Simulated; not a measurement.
# Ge₂H₆Se: single points with varied inputs

Aim: run Ge₂H₆Se under a spread of inputs, and see what each costs and gives.

Program: an electronic-structure code, Gaussian basis. Level of theory: the settings change from run to run. These are calculated values, not measurements.

### 1 The relaxed structure

An earlier PBE0-D4 in a triple-zeta def2 set relaxation fixed the geometry.

SMILES `[GeH3][Se][GeH3]`, 9 atoms, charge 0, spin multiplicity 1.

Atoms are counted from 1 here; the program's logs count them from 0.

Bond lengths: Ge1–Se2 2.354 Å, Ge1–H4 1.537 Å, Ge1–H5 1.534 Å, Ge1–H6 1.537 Å, Se2–Ge3 2.354 Å, Ge3–H7 1.537 Å, Ge3–H8 1.537 Å, Ge3–H9 1.534 Å. Angles: Se2–Ge1–H4 110.0°, Se2–Ge1–H5 106.0°, Se2–Ge1–H6 110.0°, H4–Ge1–H5 110.6°, H4–Ge1–H6 109.5°, H5–Ge1–H6 110.6°, Ge1–Se2–Ge3 95.5°, Se2–Ge3–H7 110.0°, Se2–Ge3–H8 110.0°, Se2–Ge3–H9 106.0°, H7–Ge3–H8 109.5°, H7–Ge3–H9 110.6°, H8–Ge3–H9 110.6°.

### 2 B3LYP/def2-TZVPP

Options: multiplicity 3, D3(BJ) dispersion, relativity set to none.

The input, in.yaml:

```yaml
crystal:
  periodic: [false, false, false]
  atoms:
    - {symbol: Ge, position_ang: [0.630302, 0.380425, -1.583692]}
    - {symbol: Se, position_ang: [1.468089, -0.592462, 0.388933]}
    - {symbol: Ge, position_ang: [-0.543908, -0.417938, 1.597669]}
    - {symbol: H, position_ang: [-0.530936, -0.462911, -2.134406]}
    - {symbol: H, position_ang: [1.799774, 0.401557, -2.575515]}
    - {symbol: H, position_ang: [0.137791, 1.808079, -1.296866]}
    - {symbol: H, position_ang: [-1.652954, -1.214107, 0.891149]}
    - {symbol: H, position_ang: [-0.962404, 1.056860, 1.710835]}
    - {symbol: H, position_ang: [-0.257254, -1.006003, 2.984692]}
basis:
  gaussian: {orbitals: def2-TZVPP}
magnetization: {spin_polarized: true, initial_magnetization: 2}
hamiltonian: {xc: {name: B3LYP}, dispersion: d3bj, pseudopotentials: {relativity: none}}
output: {forces: true}
```

Run with:

```sh
$ dft run in.yaml --threads 4 --pin off --events-out ev --progress --plain --max-ram 10444MiB
```

The log of the run (excerpt; [...] marks lines left out):

```text
Functional definition: B3LYP
  name "B3LYP"
  cite "Stephens, Devlin, Chabalowski & Frisch, J. Phys. Chem. 98, 11623 (1994) doi:10.1021/j100096a001"
  cite "Becke, Phys. Rev. A 38, 3098 (1988) doi:10.1103/PhysRevA.38.3098"
  cite "Lee, Yang & Parr, Phys. Rev. B 37, 785 (1988) doi:10.1103/PhysRevB.37.785"
  cite "Vosko, Wilk & Nusair, Can. J. Phys. 58, 1200 (1980) doi:10.1139/p80-159"
[...]
1541 factors; their error is unknown
[...]
mean field -178483.93854548 eV, -6559.1637607877 hartree, gradient 1.3e-5 eV, S^2 2.002831; 3 other end points of the search recorded, 0 dependent functions left out
[...]
reference -178483.93883340 eV, -6559.1637713687 hartree; 53, 51 occupied and 175, 177 virtual orbitals, 1541 factors
Total energy: -178484.36258025 eV, -6559.1793437780 hartree
Atom 0 at     0.630302     0.380425    -1.583692 Å, force    -0.452723     1.029093    -2.446446 eV/Å
Atom 1 at     1.468089    -0.592462     0.388933 Å, force     2.924438    -1.178096     0.783337 eV/Å
Atom 2 at    -0.543908    -0.417938     1.597669 Å, force    -2.014867    -0.032233     1.786095 eV/Å
Atom 3 at    -0.530936    -0.462911    -2.134406 Å, force    -0.015226    -0.003582    -0.033254 eV/Å
Atom 4 at     1.799774     0.401557    -2.575515 Å, force    -0.131862     0.122039    -0.222263 eV/Å
Atom 5 at     0.137791     1.808079    -1.296866 Å, force    -0.002977     0.024984    -0.018807 eV/Å
Atom 6 at    -1.652954    -1.214107     0.891149 Å, force    -0.029217    -0.014090     0.010645 eV/Å
Atom 7 at    -0.962404     1.056860     1.710835 Å, force    -0.019660     0.016230     0.022634 eV/Å
Atom 8 at    -0.257254    -1.006003     2.984692 Å, force    -0.257905     0.035657     0.118059 eV/Å
Dipole moment:     0.046603    -0.018988     0.012383 e Å
```

Run time: 20 s. Hardware: 4 threads of Arm Neoverse V2, shared host; peak memory 1.1 GiB.

Largest force 3.249 eV/Å, dipole 0.25 D, ⟨S²⟩ 2.003.

### 3 PBE0-DH/x2c-TZVPPall

Options: multiplicity 3, atoms shaken by 0.03 Å.

The input, in.yaml:

```yaml
crystal:
  periodic: [false, false, false]
  atoms:
    - {symbol: Ge, position_ang: [0.656149, 0.328954, -1.617543]}
    - {symbol: Se, position_ang: [1.470373, -0.591526, 0.378811]}
    - {symbol: Ge, position_ang: [-0.577160, -0.414054, 1.600964]}
    - {symbol: H, position_ang: [-0.569925, -0.480934, -2.136630]}
    - {symbol: H, position_ang: [1.860404, 0.377616, -2.577156]}
    - {symbol: H, position_ang: [0.130583, 1.849596, -1.272041]}
    - {symbol: H, position_ang: [-1.646600, -1.175518, 0.974604]}
    - {symbol: H, position_ang: [-0.970257, 1.077720, 1.766820]}
    - {symbol: H, position_ang: [-0.251387, -1.013238, 2.998471]}
basis:
  gaussian: {orbitals: x2c-TZVPPall}
magnetization: {spin_polarized: true, initial_magnetization: 2}
hamiltonian: {xc: {name: PBE0-DH}}
output: {forces: true}
```

Same command.

The log of the run (excerpt; [...] marks lines left out):

```text
Functional definition: PBE0-DH
  name "PBE0-DH"
  cite "Brémond & Adamo, J. Chem. Phys. 135, 024106 (2011) doi:10.1063/1.3604569"
  cite "Perdew, Burke & Ernzerhof, Phys. Rev. Lett. 77, 3865 (1996) doi:10.1103/PhysRevLett.77.3865"
[...]
1416 factors; integrals over basis functions are off by at most 8.8e-4 eV
[...]
mean field -180402.39156340 eV, -6629.6656088221 hartree, gradient 5.5e-6 eV, S^2 2.008767; 4 other end points of the search recorded, 0 dependent functions left out
27 core orbitals not correlated: weight in the atoms' cores, before any rotation towards them, 1.000 or more for the frozen orbitals, at most 0.000 for the correlated occupied ones
reference -180402.39158650 eV, -6629.6656096710 hartree; 26, 24 occupied and 175, 177 virtual orbitals, 1416 factors
second order -27.12094315 eV of doubles, -0.00000000 eV of singles
[...]
Total energy: -180405.78170440 eV, -6629.7901942057 hartree
Relativity: scalar
Atom 0 at     0.656149     0.328954    -1.617543 Å, force    -0.518020     1.520368    -0.669774 eV/Å
Atom 1 at     1.470373    -0.591526     0.378811 Å, force     3.259415    -0.377466    -1.771342 eV/Å
Atom 2 at    -0.577160    -0.414054     1.600964 Å, force    -1.770593     1.102124     2.950063 eV/Å
Atom 3 at    -0.569925    -0.480934    -2.136630 Å, force     0.625085     0.185357     0.293577 eV/Å
Atom 4 at     1.860404     0.377616    -2.577156 Å, force    -0.479480    -0.008797     0.101977 eV/Å
Atom 5 at     0.130583     1.849596    -1.272041 Å, force     0.609386    -1.577705    -0.208428 eV/Å
Atom 6 at    -1.646600    -1.175518     0.974604 Å, force    -1.315811    -0.740114    -0.491321 eV/Å
Atom 7 at    -0.970257     1.077720     1.766820 Å, force    -0.144969    -0.300424     0.110234 eV/Å
Atom 8 at    -0.251387    -1.013238     2.998471 Å, force    -0.265012     0.196656    -0.314985 eV/Å
Dipole moment:     0.291017     0.035927    -0.541844 e Å
```

Wall time 45 s (4 threads of Arm Neoverse V2, shared host); peak memory 1.2 GiB.

Largest force 3.729 eV/Å, dipole 2.96 D, ⟨S²⟩ 2.009.

### 4 B3LYP5/6-31G

This run has unrestricted orbitals, atoms shaken by 0.15 Å, a grid of angular degree 11, a point charge of 2.00 e beside it.

The input, in.yaml:

```yaml
crystal:
  periodic: [false, false, false]
  atoms:
    - {symbol: Ge, position_ang: [0.497826, 0.421192, -1.444906]}
    - {symbol: Se, position_ang: [1.540764, -0.355490, 0.297183]}
    - {symbol: Ge, position_ang: [-0.445207, -0.576404, 1.474096]}
    - {symbol: H, position_ang: [-0.674344, -0.525860, -2.130888]}
    - {symbol: H, position_ang: [1.630871, 0.533779, -2.696699]}
    - {symbol: H, position_ang: [-0.069293, 1.661801, -1.046327]}
    - {symbol: H, position_ang: [-1.705204, -1.189430, 0.870282]}
    - {symbol: H, position_ang: [-0.800567, 1.067386, 1.957780]}
    - {symbol: H, position_ang: [-0.021507, -0.846071, 2.940713]}
basis:
  gaussian: {orbitals: 6-31G, final_grid: {core_spheres: 5, valence_spheres: 4, degree: 11}, point_charges: [{charge: 2.00, position_ang: [4.168, -0.652, -0.187]}]}
magnetization: {spin_polarized: true, initial_magnetization: 0}
hamiltonian: {xc: {name: B3LYP5}}
output: {forces: true}
```

Same command.

The log of the run (excerpt; [...] marks lines left out):

```text
Functional definition: B3LYP5
  name "B3LYP5"
  cite "Stephens, Devlin, Chabalowski & Frisch, J. Phys. Chem. 98, 11623 (1994) doi:10.1021/j100096a001"
  cite "Becke, Phys. Rev. A 38, 3098 (1988) doi:10.1103/PhysRevA.38.3098"
  cite "Lee, Yang & Parr, Phys. Rev. B 37, 785 (1988) doi:10.1103/PhysRevB.37.785"
  cite "Vosko, Wilk & Nusair, Can. J. Phys. 58, 1200 (1980) doi:10.1139/p80-159"
[...]
952 factors; integrals over basis functions are off by at most 5.4e-4 eV
[...]
mean field -178449.44714867 eV, -6557.8962253339 hartree, gradient 1.4e-5 eV, S^2 0.000000; 0 other end points of the search recorded, 0 dependent functions left out
[...]
reference -178449.44728164 eV, -6557.8962302206 hartree; 52, 52 occupied and 47, 47 virtual orbitals, 952 factors
Total energy: -178449.44728164 eV, -6557.8962302206 hartree
Atom 0 at     0.497826     0.421192    -1.444906 Å, force    -1.159532    -0.362454    -7.555940 eV/Å
Atom 1 at     1.540764    -0.355490     0.297183 Å, force     7.376969    -2.221704     1.662954 eV/Å
Atom 2 at    -0.445207    -0.576404     1.474096 Å, force    -2.388053     2.424318     4.394785 eV/Å
Atom 3 at    -0.674344    -0.525860    -2.130888 Å, force     1.177406     0.573339     1.024699 eV/Å
Atom 4 at     1.630871     0.533779    -2.696699 Å, force    -1.004307    -0.006485     1.443472 eV/Å
Atom 5 at    -0.069293     1.661801    -1.046327 Å, force    -0.772354     2.037267     0.653434 eV/Å
Atom 6 at    -1.705204    -1.189430     0.870282 Å, force     0.500140    -0.402124    -0.545760 eV/Å
Atom 7 at    -0.800567     1.067386     1.957780 Å, force     0.446012    -1.626822    -1.358785 eV/Å
Atom 8 at    -0.021507    -0.846071     2.940713 Å, force     0.076057    -0.806903    -0.484593 eV/Å
Dipole moment:    -2.125859     0.111229     0.243708 e Å
```

Wall time 1.9 s (4 threads of Arm Neoverse V2, shared host); peak memory 0.33 GiB.

Largest force 7.882 eV/Å, dipole 10.29 D, ⟨S²⟩ 0.000.

### 5 r2SCAN50/6-31G*

Set apart from the defaults: charge +1, multiplicity 2, D3(BJ) with three-body dispersion.

The input, in.yaml:

```yaml
crystal:
  periodic: [false, false, false]
  atoms:
    - {symbol: Ge, position_ang: [0.630302, 0.380425, -1.583692]}
    - {symbol: Se, position_ang: [1.468089, -0.592462, 0.388933]}
    - {symbol: Ge, position_ang: [-0.543908, -0.417938, 1.597669]}
    - {symbol: H, position_ang: [-0.530936, -0.462911, -2.134406]}
    - {symbol: H, position_ang: [1.799774, 0.401557, -2.575515]}
    - {symbol: H, position_ang: [0.137791, 1.808079, -1.296866]}
    - {symbol: H, position_ang: [-1.652954, -1.214107, 0.891149]}
    - {symbol: H, position_ang: [-0.962404, 1.056860, 1.710835]}
    - {symbol: H, position_ang: [-0.257254, -1.006003, 2.984692]}
basis:
  gaussian: {orbitals: "6-31G*"}
total_charge: 1
magnetization: {spin_polarized: true, initial_magnetization: 1}
hamiltonian: {xc: {name: r2SCAN50}, dispersion: d3bjatm}
```

Launched as before.

The log of the run (excerpt; [...] marks lines left out):

```text
Functional definition: r2SCAN50
  name "r2SCAN50"
  cite "Bursch, Neugebauer, Ehlert & Grimme, J. Chem. Phys. 156, 134105 (2022) doi:10.1063/5.0086040"
  cite "Furness, Kaplan, Ning, Perdew & Sun, J. Phys. Chem. Lett. 11, 8208 (2020) doi:10.1021/acs.jpclett.0c02405"
  cite "Furness, Kaplan, Ning, Perdew & Sun, J. Phys. Chem. Lett. 11, 9248 (2020) doi:10.1021/acs.jpclett.0c03077"
  parent r2scan
[...]
1143 factors; integrals over basis functions are off by at most 6.4e-4 eV
[...]
mean field -178449.22524409 eV, -6557.8880704911 hartree, gradient 6.0e-5 eV, S^2 0.757409; 0 other end points of the search recorded, 0 dependent functions left out
reference -178449.22525282 eV, -6557.8880708118 hartree; 52, 51 occupied and 65, 66 virtual orbitals, 1143 factors
Total energy: -178449.31290312 eV, -6557.8912919010 hartree
```

Run time: 6 s. Hardware: 4 threads of Arm Neoverse V2, shared host; peak memory 0.54 GiB.

⟨S²⟩ 0.757.

(Part 1 of 2 ends here.)
